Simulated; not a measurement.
**Y3PbC (Pm-3m): comparison of functionals at one structure from a Python script**

How far apart do the functionals lie for Y3PbC (Pm-3m) at one structure? Wanted for Y3PbC (Pm-3m): a comparison of functionals at one structure.

Computed with the Python package of the program. The levels of theory stand in the script.

## (1) Starting point

Symmetry: Pm-3m, No. 221, cubic system. The conventional cell has a = 4.910 Å, b = 4.910 Å, c = 4.910 Å, α = 90.00°, β = 90.00°, γ = 90.00°. Y (site symmetry 4/mmm) is surrounded by 2 C at 2.45 Å. Around Pb (site symmetry m-3m) lie 12 Y at 3.47 Å. Around C (site symmetry m-3m) lie 6 Y at 2.45 Å.

Input file POSCAR:

```text
Y3PbC
1.0
   4.90953490    0.00000000    0.00000000
   0.00000000    4.90953490    0.00000000
   0.00000000    0.00000000    4.90953490
Y Pb C
3 1 1
Direct
   0.50000000    0.00000000    0.50000000
   0.00000000    0.50000000    0.50000000
   0.50000000    0.50000000    0.00000000
   0.00000000    0.00000000    0.00000000
   0.50000000    0.50000000    0.50000000
```

## (2) The script

xc_y3pbc.py reads:

```python
"""One structure of Y3PbC under several functionals."""

import dft as az
from ase.io import read

atoms = read("POSCAR", format="vasp")
xtal = az.Crystal.from_ase(atoms)

job = (
    xtal.calculation()
    .scf(tolerance=1e-10)
    .kpoints(5, 5, 5)
    .occupations("Fermi-Dirac")
    .basis(41 * az.Ry)
    .forces()
    .stress()
)

rows = []
for value in ["blyp", "lda", "pbesol"]:
    summary = job.functional(value).run().report
    rows.append((value, summary["free_energy_ev"] / len(summary["lattice"]["sites"]), summary["n_iterations"], sum(summary["stress_gpa"][i][i] for i in range(3)) / 3, max(abs(f) for row in summary["forces_ev_ang"] for f in row), summary["n_kpoints"]))

print("  functional   F/atom (eV)    iterations       P (GPa)  max component (eV/A)      k-points")
for row in rows:
    print(f"{str(row[0]):>12s}  {row[1]:12.5f}  {row[2]:12d}  {row[3]:12.3f}  {row[4]:20.4f}  {row[5]:12d}")
```

## (3) The input behind the calls

The engine receives this input (first run):

```yaml
crystal:
  lattice:
    - [4.9095349, 0.0, 0.0]
    - [0.0, 4.9095349, 0.0]
    - [0.0, 0.0, 4.9095349]
  atoms:
    - { symbol: "Y", position: [0.5, 0.0, 0.5] }
    - { symbol: "Y", position: [0.0, 0.5, 0.5] }
    - { symbol: "Y", position: [0.5, 0.5, 0.0] }
    - { symbol: Pb, position: [0.0, 0.0, 0.0] }
    - { symbol: C, position: [0.5, 0.5, 0.5] }
basis:
  ecutwfc: 557.833418042754
kpoints:
  mp_grid:
    grid: [5, 5, 5]
hamiltonian:
  xc: blyp
scf:
  convergence:
    dr2_threshold: 1.0e-10
  occupations:
    method: fermi_dirac
output:
  forces: true
  stress: true
```

## (4) Launch

Started as:

```bash
> python xc_y3pbc.py
```

What it wrote:

```text
  functional   F/atom (eV)    iterations       P (GPa)  max component (eV/A)      k-points
        blyp   -4754.59439            10         3.298                0.0000            10
         lda   -4617.05634             8        -4.660                0.0000            10
      pbesol   -4678.01328             9        -2.413                0.0000            10
```

Run time: 15 s. Hardware: 1 thread of Arm Neoverse V1, shared host; peak memory 0.54 GiB.

## (5) What changed from run to run

The engine's inputs for the other runs:

Run 2, against run 1:

```diff
@@ -18 +18 @@
-  xc: blyp
+  xc: lda
```

Run 3, against run 1:

```diff
@@ -18 +18 @@
-  xc: blyp
+  xc: pbesol
```

## (6) The engine's runs

From the records of these 3 runs:

| run | functional | energy (eV/atom) | pressure (GPa) | SCF cycles | CPU time (s) |
| --- | --- | --- | --- | --- | --- |
| 1 | blyp | -4754.5944 | 3.30 | 10 | 4.9 |
| 2 | lda | -4617.0563 | -4.66 | 8 | 4 |
| 3 | pbesol | -4678.0133 | -2.41 | 9 | 4.4 |

Energies are free energies F = E - TS of the smeared occupations. Totals under unlike functionals or potentials can't be compared directly.

## (7) Summary of results

| quantity | value |
| --- | --- |
| runs compared | 3 |
| pressure at this cell | -4.7 (lda) to 3.3 GPa (blyp) |

In words: From lowest to highest: LDA (-4.7 GPa), PBEsol (-2.4 GPa) and BLYP (3.3 GPa). At a fixed cell a lower pressure usually means a smaller equilibrium volume, so LDA prefers the smallest cell and BLYP the largest. Caveats:
- No spin polarisation was allowed.
- For a metal this k-point mesh is coarse: on a finer one energies can move by several to tens of meV an atom and pressures by half a GPa or more, differences at one mesh by less.
- Forces vanish by symmetry here and test nothing.
- Pressure is positive in compression.
- Spin-orbit coupling, which matters for elements this heavy, is left out.
- This cell is a computed structure, which may not be the phase found in nature.
- Total energies of different functionals can't be compared; pressures, moments and gaps at this one structure can.
